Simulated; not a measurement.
# GaCO (doublet): PBE, BLYP, r2SCAN, PBE0, B3LYP, wB97M-V over vertical spin and charge gaps and displaced geometries, cc-pVDZ, part 2 of 3

Gaussian basis; cc-pVDZ, all electrons in the functionals. Earlier steps stand in the parts before.

## (16) PBE0, charge 0, doublet

in.yaml reads:

```yaml
crystal:
  periodic: [false, false, false]
  atoms:
    - {symbol: Ga, position_ang: [0.000000, 0.000000, 1.840547]}
    - {symbol: C, position_ang: [0.000000, 0.000000, -0.347787]}
    - {symbol: O, position_ang: [0.000000, 0.000000, -1.492760]}
basis:
  gaussian: {orbitals: cc-pVDZ}
magnetization: {spin_polarized: true, initial_magnetization: 1}
hamiltonian: {xc: {name: PBE0}}
output: {forces: true, orbitals: {seedname: orbitals}}
```

Started as:

```bash
$ dft run in.yaml --threads 1 --pin off --events-out ev --progress --plain --max-ram 2393MiB
```

Log:

```text
Functional definition: PBE0
  name "PBE0"
  cite "Adamo & Barone, J. Chem. Phys. 110, 6158 (1999) doi:10.1063/1.478522"
  cite "Perdew, Burke & Ernzerhof, Phys. Rev. Lett. 77, 3865 (1996) doi:10.1103/PhysRevLett.77.3865"
  parent pbe
  parameter a = 0.25
  parameter kappa = 0.804
  parameter beta = 0.06672455060314922
  exchange = (1 - a)*pbe_x(kappa = kappa, mu = beta*pi^2/3) + a*exact_x
  correlation = pbe_c(beta = beta)
586 factors; integrals over basis functions are off by at most 1.4e-3 eV
mean field evaluation 1: about -55446.5967 eV, gradient 2.4e1 eV
mean field evaluation 2: about -55439.0678 eV, gradient 4.8e1 eV
mean field evaluation 4: about -55449.4028 eV, gradient 3.0e0 eV
mean field evaluation 8: about -55449.5505 eV, gradient 3.0e-1 eV
mean field evaluation 16: about -55449.5513 eV, gradient 1.3e-4 eV
mean field -55449.55127789 eV, -2037.7334244067 hartree, gradient 3.1e-5 eV, S^2 0.752945; 1 other end points of the search recorded, 0 dependent functions left out
the calculation of the forces begins
reference -55449.55129930 eV, -2037.7334251934 hartree; 23, 22 occupied and 32, 33 virtual orbitals, 586 factors
Total energy: -55449.55129930 eV, -2037.7334251934 hartree
Atom 0 at     0.000000     0.000000     1.840547 Å, force    -0.000000    -0.000000     0.145131 eV/Å
Atom 1 at     0.000000     0.000000    -0.347787 Å, force     0.000000     0.000000     0.640822 eV/Å
Atom 2 at     0.000000     0.000000    -1.492760 Å, force    -0.000000    -0.000000    -0.785953 eV/Å
Dipole moment:     0.000000     0.000000     0.047505 e Å
```

Wall time 3.6 s (1 thread of Intel Xeon Platinum 8259CL at 2.50GHz, shared host).

From the report: ⟨S²⟩ of the determinant 0.753 (pure doublet: 0.75).

The fields below are evaluated on a grid from the run's orbitals.

Frontier orbitals at PBE0/cc-pVDZ (alpha spin), with the share of their density that lies nearest to each atom:

| orbital | energy (eV) | lies on |
| --- | --- | --- |
| HOMO-1 | -7.95 | Ga1 80 %; C2 17 % |
| HOMO | -4.44 | Ga1 51 %; C2 35 %; O3 14 % |
| LUMO | -2.56 | Ga1 57 %; C2 31 %; O3 11 % |

ELF in a plane through or near 3 of the atoms.

Values, 10 rows by 14 columns:
```
0.00 0.00 0.00 0.00 0.00 0.00 0.00 0.00 0.00 0.00 0.01 0.01 0.00 0.00
0.00 0.00 0.00 0.00 0.01 0.02 0.02 0.01 0.00 0.09 0.32 0.31 0.08 0.00
0.00 0.00 0.00 0.05 0.17 0.17 0.16 0.08 0.02 0.21 0.54 0.76 0.46 0.02
0.00 0.00 0.01 0.39 0.65 0.52 0.51 0.59 0.12 0.18 0.25 0.68 0.87 0.16
0.00 0.00 0.08 0.76 0.86 0.82 0.32 0.92 0.26 0.54 0.57 0.44 0.90 0.38
0.00 0.00 0.11 0.82 0.77 0.79 0.34 0.92 0.29 0.60 0.67 0.39 0.88 0.43
0.00 0.00 0.04 0.61 0.81 0.73 0.57 0.82 0.20 0.23 0.24 0.54 0.90 0.28
0.00 0.00 0.00 0.17 0.39 0.33 0.34 0.27 0.06 0.21 0.39 0.80 0.74 0.07
0.00 0.00 0.00 0.02 0.09 0.10 0.09 0.04 0.01 0.18 0.53 0.64 0.30 0.01
0.00 0.00 0.00 0.00 0.00 0.00 0.00 0.00 0.00 0.02 0.09 0.06 0.01 0.00
```
The map spans 8.9 Å across and 5.2 Å up, centred on the molecule. Atoms in the plane (x, y in Å): Ga1 (1.8, 0.0), C2 (-0.3, 0.0), O3 (-1.5, 0.0).

log10 of the density (e/Å³) in the same plane.

Ten even steps from '0' (-4.0) to '9' (2.0):
```
0000000000000000111111111000
0000000001111111122222221100
0000000112222222223333322110
0000002233333333333443332211
0000012333333333334444333211
0000123444444444444554443321
0000234555555555455555443322
0001235566666665556666544322
0001345677777766568887554322
0001345678778866669997554322
0002345778778866669997554322
0001345677776666568887554322
0001235566666665556766544322
0000234555555555455555443322
0000123444444444444554443321
0000012333333333334444333211
0000002233333333333443332211
0000000112222222223333322210
0000000000111111122222221100
0000000000000000111111111000
```
The map spans 8.9 Å across and 5.2 Å up, centred on the molecule. Atoms in the plane (x, y in Å): Ga1 (1.8, 0.0), C2 (-0.3, 0.0), O3 (-1.5, 0.0).

On the surface of density 0.002 e/bohr³ the electrostatic potential runs from -0.43 V near O3 to 1.97 V near Ga1.

The spin density lies nearest to Ga1 52 %; C2 34 %; O3 14 %.

## (17) PBE0, charge 0, quartet

in.yaml, as its differences from that of step 16:

```diff
@@ -8,4 +8,4 @@
   gaussian: {orbitals: cc-pVDZ}
-magnetization: {spin_polarized: true, initial_magnetization: 1}
+magnetization: {spin_polarized: true, initial_magnetization: 3}
 hamiltonian: {xc: {name: PBE0}}
-output: {forces: true, orbitals: {seedname: orbitals}}
+output: {orbitals: {seedname: orbitals}}
```

The command is unchanged.

Log (excerpt; [...] marks lines left out):

```text
Functional definition: PBE0
  name "PBE0"
  cite "Adamo & Barone, J. Chem. Phys. 110, 6158 (1999) doi:10.1063/1.478522"
  cite "Perdew, Burke & Ernzerhof, Phys. Rev. Lett. 77, 3865 (1996) doi:10.1103/PhysRevLett.77.3865"
  parent pbe
[...]
586 factors; integrals over basis functions are off by at most 1.4e-3 eV
[...]
mean field -55446.85374114 eV, -2037.6342917594 hartree, gradient 4.5e-5 eV, S^2 3.751682; 0 other end points of the search recorded, 0 dependent functions left out
reference -55446.85376337 eV, -2037.6342925765 hartree; 24, 21 occupied and 31, 34 virtual orbitals, 586 factors
Total energy: -55446.85376337 eV, -2037.6342925765 hartree
```

It took 2.1 s on 1 thread of Intel Xeon Platinum 8259CL at 2.50GHz, shared host.

From the report: ⟨S²⟩ of the determinant 3.752 (pure quartet: 3.75).

From charge 0, doublet: +260.3 kJ/mol.

## (18) PBE0, charge 1, singlet

in.yaml, as its differences from that of step 17:

```diff
@@ -8,3 +8,3 @@
   gaussian: {orbitals: cc-pVDZ}
-magnetization: {spin_polarized: true, initial_magnetization: 3}
+total_charge: 1
 hamiltonian: {xc: {name: PBE0}}
```

Launched as before.

Log (excerpt; [...] marks lines left out):

```text
Functional definition: PBE0
  name "PBE0"
  cite "Adamo & Barone, J. Chem. Phys. 110, 6158 (1999) doi:10.1063/1.478522"
  cite "Perdew, Burke & Ernzerhof, Phys. Rev. Lett. 77, 3865 (1996) doi:10.1103/PhysRevLett.77.3865"
  parent pbe
[...]
586 factors; integrals over basis functions are off by at most 1.4e-3 eV
[...]
mean field -55442.98151730 eV, -2037.4919901583 hartree, gradient 8.5e-5 eV, S^2 0.000000; 2 other end points of the search recorded, 0 dependent functions left out
reference -55442.98153714 eV, -2037.4919908873 hartree; 22, 22 occupied and 33, 33 virtual orbitals, 586 factors
Total energy: -55442.98153714 eV, -2037.4919908873 hartree
```

Run time: 2.3 s. Hardware: 1 thread of Intel Xeon Platinum 8259CL at 2.50GHz, shared host.

From charge 0, doublet: +633.9 kJ/mol.

## (19) PBE0, charge 1, triplet

in.yaml, as its differences from that of step 18:

```diff
@@ -9,2 +9,3 @@
 total_charge: 1
+magnetization: {spin_polarized: true, initial_magnetization: 2}
 hamiltonian: {xc: {name: PBE0}}
```

Same command.

Log (excerpt; [...] marks lines left out):

```text
Functional definition: PBE0
  name "PBE0"
  cite "Adamo & Barone, J. Chem. Phys. 110, 6158 (1999) doi:10.1063/1.478522"
  cite "Perdew, Burke & Ernzerhof, Phys. Rev. Lett. 77, 3865 (1996) doi:10.1103/PhysRevLett.77.3865"
  parent pbe
[...]
586 factors; integrals over basis functions are off by at most 1.4e-3 eV
[...]
mean field -55439.68499482 eV, -2037.3708451913 hartree, gradient 1.7e-5 eV, S^2 2.002370; 2 other end points of the search recorded, 0 dependent functions left out
reference -55439.68501957 eV, -2037.3708461011 hartree; 23, 21 occupied and 32, 34 virtual orbitals, 586 factors
Total energy: -55439.68501957 eV, -2037.3708461011 hartree
```

Run time: 4.3 s. Hardware: 1 thread of Intel Xeon Platinum 8259CL at 2.50GHz, shared host.

From the report: ⟨S²⟩ of the determinant 2.002 (pure triplet: 2.00).

From charge 0, doublet: +952.0 kJ/mol.

## (20) PBE0, displaced geometry v1

in.yaml reads:

```yaml
crystal:
  periodic: [false, false, false]
  atoms:
    - {symbol: Ga, position_ang: [-0.015433, -0.009008, 1.862187]}
    - {symbol: C, position_ang: [-0.016266, -0.025151, -0.337300]}
    - {symbol: O, position_ang: [0.031698, 0.034159, -1.524887]}
basis:
  gaussian: {orbitals: cc-pVDZ}
magnetization: {spin_polarized: true, initial_magnetization: 1}
hamiltonian: {xc: {name: PBE0}}
output: {forces: true, orbitals: {seedname: orbitals}}
```

Same command.

Log:

```text
Functional definition: PBE0
  name "PBE0"
  cite "Adamo & Barone, J. Chem. Phys. 110, 6158 (1999) doi:10.1063/1.478522"
  cite "Perdew, Burke & Ernzerhof, Phys. Rev. Lett. 77, 3865 (1996) doi:10.1103/PhysRevLett.77.3865"
  parent pbe
  parameter a = 0.25
  parameter kappa = 0.804
  parameter beta = 0.06672455060314922
  exchange = (1 - a)*pbe_x(kappa = kappa, mu = beta*pi^2/3) + a*exact_x
  correlation = pbe_c(beta = beta)
586 factors; integrals over basis functions are off by at most 1.2e-3 eV
mean field evaluation 1: about -55446.5719 eV, gradient 2.4e1 eV
mean field evaluation 2: about -55436.1202 eV, gradient 5.4e1 eV
mean field evaluation 4: about -55449.3196 eV, gradient 3.7e0 eV
mean field evaluation 8: about -55449.4843 eV, gradient 3.3e-1 eV
mean field evaluation 16: about -55449.4852 eV, gradient 2.1e-4 eV
mean field evaluation 32: about -55449.4852 eV, gradient 1.2e-8 eV
mean field evaluation 64: about -55449.4669 eV, gradient 1.4e0 eV
mean field -55449.48522798 eV, -2037.7309971174 hartree, gradient 1.2e-10 eV, S^2 0.752863; 4 other end points of the search recorded, 0 dependent functions left out
the calculation of the forces begins
reference -55449.48524941 eV, -2037.7309979048 hartree; 23, 22 occupied and 32, 33 virtual orbitals, 586 factors
Total energy: -55449.48524941 eV, -2037.7309979048 hartree
Atom 0 at    -0.015433    -0.009008     1.862187 Å, force    -0.004559    -0.006786    -0.055741 eV/Å
Atom 1 at    -0.016266    -0.025151    -0.337300 Å, force     0.153391     0.192240    -3.421218 eV/Å
Atom 2 at     0.031698     0.034159    -1.524887 Å, force    -0.148831    -0.185454     3.476959 eV/Å
Dipole moment:    -0.007782    -0.009720     0.178438 e Å
```

Run time: 19 s. Hardware: 1 thread of Intel Xeon Platinum 8259CL at 2.50GHz, shared host.

From the report: ⟨S²⟩ of the determinant 0.753 (pure doublet: 0.75).

From charge 0, doublet: +6.4 kJ/mol.

## (21) PBE0, displaced geometry v2

in.yaml reads:

```yaml
crystal:
  periodic: [false, false, false]
  atoms:
    - {symbol: Ga, position_ang: [0.084376, 0.005225, 1.835545]}
    - {symbol: C, position_ang: [-0.080498, 0.013599, -0.341196]}
    - {symbol: O, position_ang: [-0.003878, -0.018825, -1.494349]}
basis:
  gaussian: {orbitals: cc-pVDZ}
magnetization: {spin_polarized: true, initial_magnetization: 1}
hamiltonian: {xc: {name: PBE0}}
output: {orbitals: {seedname: orbitals}}
```

The command is unchanged.

Log (excerpt; [...] marks lines left out):

```text
Functional definition: PBE0
  name "PBE0"
  cite "Adamo & Barone, J. Chem. Phys. 110, 6158 (1999) doi:10.1063/1.478522"
  cite "Perdew, Burke & Ernzerhof, Phys. Rev. Lett. 77, 3865 (1996) doi:10.1103/PhysRevLett.77.3865"
  parent pbe
[...]
586 factors; integrals over basis functions are off by at most 1.3e-3 eV
[...]
mean field -55449.55027732 eV, -2037.7333876365 hartree, gradient 2.0e-6 eV, S^2 0.752920; 4 other end points of the search recorded, 0 dependent functions left out
reference -55449.55029881 eV, -2037.7333884262 hartree; 23, 22 occupied and 32, 33 virtual orbitals, 586 factors
Total energy: -55449.55029881 eV, -2037.7333884262 hartree
```

It took 10 s on 1 thread of Intel Xeon Platinum 8259CL at 2.50GHz, shared host.

From the report: ⟨S²⟩ of the determinant 0.753 (pure doublet: 0.75).

From charge 0, doublet: +0.1 kJ/mol.

## (22) B3LYP, charge 0, doublet

in.yaml reads:

```yaml
crystal:
  periodic: [false, false, false]
  atoms:
    - {symbol: Ga, position_ang: [0.000000, 0.000000, 1.840547]}
    - {symbol: C, position_ang: [0.000000, 0.000000, -0.347787]}
    - {symbol: O, position_ang: [0.000000, 0.000000, -1.492760]}
basis:
  gaussian: {orbitals: cc-pVDZ}
magnetization: {spin_polarized: true, initial_magnetization: 1}
hamiltonian: {xc: {name: B3LYP}}
```

The command is unchanged.

Log (excerpt; [...] marks lines left out):

```text
Functional definition: B3LYP
  name "B3LYP"
  cite "Stephens, Devlin, Chabalowski & Frisch, J. Phys. Chem. 98, 11623 (1994) doi:10.1021/j100096a001"
  cite "Becke, Phys. Rev. A 38, 3098 (1988) doi:10.1103/PhysRevA.38.3098"
  cite "Lee, Yang & Parr, Phys. Rev. B 37, 785 (1988) doi:10.1103/PhysRevB.37.785"
  cite "Vosko, Wilk & Nusair, Can. J. Phys. 58, 1200 (1980) doi:10.1139/p80-159"
[...]
586 factors; integrals over basis functions are off by at most 1.4e-3 eV
[...]
mean field -55461.36652274 eV, -2038.1676266463 hartree, gradient 1.0e-5 eV, S^2 0.751856; 1 other end points of the search recorded, 0 dependent functions left out
reference -55461.36669679 eV, -2038.1676330426 hartree; 23, 22 occupied and 32, 33 virtual orbitals, 586 factors
Total energy: -55461.36669679 eV, -2038.1676330426 hartree
```

It took 3 s on 1 thread of Intel Xeon Platinum 8259CL at 2.50GHz, shared host.

From the report: ⟨S²⟩ of the determinant 0.752 (pure doublet: 0.75).

## (23) B3LYP, charge 0, quartet

in.yaml, as its differences from that of step 22:

```diff
@@ -8,3 +8,3 @@
   gaussian: {orbitals: cc-pVDZ}
-magnetization: {spin_polarized: true, initial_magnetization: 1}
+magnetization: {spin_polarized: true, initial_magnetization: 3}
 hamiltonian: {xc: {name: B3LYP}}
```

Same command.

Log (excerpt; [...] marks lines left out):

```text
Functional definition: B3LYP
  name "B3LYP"
  cite "Stephens, Devlin, Chabalowski & Frisch, J. Phys. Chem. 98, 11623 (1994) doi:10.1021/j100096a001"
  cite "Becke, Phys. Rev. A 38, 3098 (1988) doi:10.1103/PhysRevA.38.3098"
  cite "Lee, Yang & Parr, Phys. Rev. B 37, 785 (1988) doi:10.1103/PhysRevB.37.785"
  cite "Vosko, Wilk & Nusair, Can. J. Phys. 58, 1200 (1980) doi:10.1139/p80-159"
[...]
586 factors; integrals over basis functions are off by at most 1.4e-3 eV
[...]
mean field -55458.33248693 eV, -2038.0561278868 hartree, gradient 6.4e-5 eV, S^2 3.751565; 0 other end points of the search recorded, 0 dependent functions left out
reference -55458.33265875 eV, -2038.0561342011 hartree; 24, 21 occupied and 31, 34 virtual orbitals, 586 factors
Total energy: -55458.33265875 eV, -2038.0561342011 hartree
```

It took 2.2 s on 1 thread of Intel Xeon Platinum 8259CL at 2.50GHz, shared host.

From the report: ⟨S²⟩ of the determinant 3.752 (pure quartet: 3.75).

From charge 0, doublet: +292.7 kJ/mol.

## (24) B3LYP, charge 1, singlet

in.yaml, as its differences from that of step 23:

```diff
@@ -8,3 +8,3 @@
   gaussian: {orbitals: cc-pVDZ}
-magnetization: {spin_polarized: true, initial_magnetization: 3}
+total_charge: 1
 hamiltonian: {xc: {name: B3LYP}}
```

Same command.

Log (excerpt; [...] marks lines left out):

```text
Functional definition: B3LYP
  name "B3LYP"
  cite "Stephens, Devlin, Chabalowski & Frisch, J. Phys. Chem. 98, 11623 (1994) doi:10.1021/j100096a001"
  cite "Becke, Phys. Rev. A 38, 3098 (1988) doi:10.1103/PhysRevA.38.3098"
  cite "Lee, Yang & Parr, Phys. Rev. B 37, 785 (1988) doi:10.1103/PhysRevB.37.785"
  cite "Vosko, Wilk & Nusair, Can. J. Phys. 58, 1200 (1980) doi:10.1139/p80-159"
[...]
586 factors; integrals over basis functions are off by at most 1.4e-3 eV
[...]
mean field -55454.80657154 eV, -2037.9265528861 hartree, gradient 4.0e-6 eV, S^2 0.000000; 2 other end points of the search recorded, 0 dependent functions left out
reference -55454.80674919 eV, -2037.9265594147 hartree; 22, 22 occupied and 33, 33 virtual orbitals, 586 factors
Total energy: -55454.80674919 eV, -2037.9265594147 hartree
```

It took 2.3 s on 1 thread of Intel Xeon Platinum 8259CL at 2.50GHz, shared host.

From charge 0, doublet: +632.9 kJ/mol.

## (25) B3LYP, charge 1, triplet

in.yaml, as its differences from that of step 24:

```diff
@@ -9,2 +9,3 @@
 total_charge: 1
+magnetization: {spin_polarized: true, initial_magnetization: 2}
 hamiltonian: {xc: {name: B3LYP}}
```

Same command.

Log (excerpt; [...] marks lines left out):

```text
Functional definition: B3LYP
  name "B3LYP"
  cite "Stephens, Devlin, Chabalowski & Frisch, J. Phys. Chem. 98, 11623 (1994) doi:10.1021/j100096a001"
  cite "Becke, Phys. Rev. A 38, 3098 (1988) doi:10.1103/PhysRevA.38.3098"
  cite "Lee, Yang & Parr, Phys. Rev. B 37, 785 (1988) doi:10.1103/PhysRevB.37.785"
  cite "Vosko, Wilk & Nusair, Can. J. Phys. 58, 1200 (1980) doi:10.1139/p80-159"
[...]
586 factors; integrals over basis functions are off by at most 1.4e-3 eV
[...]
mean field -55451.24717766 eV, -2037.7957475737 hartree, gradient 4.5e-5 eV, S^2 2.002392; 4 other end points of the search recorded, 0 dependent functions left out
reference -55451.24736151 eV, -2037.7957543301 hartree; 23, 21 occupied and 32, 34 virtual orbitals, 586 factors
Total energy: -55451.24736151 eV, -2037.7957543301 hartree
```

It took 5.5 s on 1 thread of Intel Xeon Platinum 8259CL at 2.50GHz, shared host.

From the report: ⟨S²⟩ of the determinant 2.002 (pure triplet: 2.00).

From charge 0, doublet: +976.4 kJ/mol.

## (26) B3LYP, displaced geometry v1

in.yaml reads:

```yaml
crystal:
  periodic: [false, false, false]
  atoms:
    - {symbol: Ga, position_ang: [-0.015433, -0.009008, 1.862187]}
    - {symbol: C, position_ang: [-0.016266, -0.025151, -0.337300]}
    - {symbol: O, position_ang: [0.031698, 0.034159, -1.524887]}
basis:
  gaussian: {orbitals: cc-pVDZ}
magnetization: {spin_polarized: true, initial_magnetization: 1}
hamiltonian: {xc: {name: B3LYP}}
```

Launched as before.

Log (excerpt; [...] marks lines left out):

```text
Functional definition: B3LYP
  name "B3LYP"
  cite "Stephens, Devlin, Chabalowski & Frisch, J. Phys. Chem. 98, 11623 (1994) doi:10.1021/j100096a001"
  cite "Becke, Phys. Rev. A 38, 3098 (1988) doi:10.1103/PhysRevA.38.3098"
  cite "Lee, Yang & Parr, Phys. Rev. B 37, 785 (1988) doi:10.1103/PhysRevB.37.785"
  cite "Vosko, Wilk & Nusair, Can. J. Phys. 58, 1200 (1980) doi:10.1139/p80-159"
[...]
586 factors; integrals over basis functions are off by at most 1.2e-3 eV
[...]
mean field -55461.32141320 eV, -2038.1659689011 hartree, gradient 5.0e-6 eV, S^2 0.751855; 4 other end points of the search recorded, 0 dependent functions left out
reference -55461.32158785 eV, -2038.1659753194 hartree; 23, 22 occupied and 32, 33 virtual orbitals, 586 factors
Total energy: -55461.32158785 eV, -2038.1659753194 hartree
```

It took 16 s on 1 thread of Intel Xeon Platinum 8259CL at 2.50GHz, shared host.

From the report: ⟨S²⟩ of the determinant 0.752 (pure doublet: 0.75).

From charge 0, doublet: +4.4 kJ/mol.

## (27) B3LYP, displaced geometry v2

in.yaml reads:

```yaml
crystal:
  periodic: [false, false, false]
  atoms:
    - {symbol: Ga, position_ang: [0.084376, 0.005225, 1.835545]}
    - {symbol: C, position_ang: [-0.080498, 0.013599, -0.341196]}
    - {symbol: O, position_ang: [-0.003878, -0.018825, -1.494349]}
basis:
  gaussian: {orbitals: cc-pVDZ}
magnetization: {spin_polarized: true, initial_magnetization: 1}
hamiltonian: {xc: {name: B3LYP}}
```

Launched as before.

Log (excerpt; [...] marks lines left out):

```text
Functional definition: B3LYP
  name "B3LYP"
  cite "Stephens, Devlin, Chabalowski & Frisch, J. Phys. Chem. 98, 11623 (1994) doi:10.1021/j100096a001"
  cite "Becke, Phys. Rev. A 38, 3098 (1988) doi:10.1103/PhysRevA.38.3098"
  cite "Lee, Yang & Parr, Phys. Rev. B 37, 785 (1988) doi:10.1103/PhysRevB.37.785"
  cite "Vosko, Wilk & Nusair, Can. J. Phys. 58, 1200 (1980) doi:10.1139/p80-159"
[...]
586 factors; integrals over basis functions are off by at most 1.3e-3 eV
[...]
mean field -55461.36904987 eV, -2038.1677195165 hartree, gradient 7.5e-6 eV, S^2 0.751855; 4 other end points of the search recorded, 0 dependent functions left out
reference -55461.36922449 eV, -2038.1677259337 hartree; 23, 22 occupied and 32, 33 virtual orbitals, 586 factors
Total energy: -55461.36922449 eV, -2038.1677259337 hartree
```

Wall time 8.5 s (1 thread of Intel Xeon Platinum 8259CL at 2.50GHz, shared host).

From the report: ⟨S²⟩ of the determinant 0.752 (pure doublet: 0.75).

From charge 0, doublet: -0.2 kJ/mol.

(Part 2 of 3 ends here.)
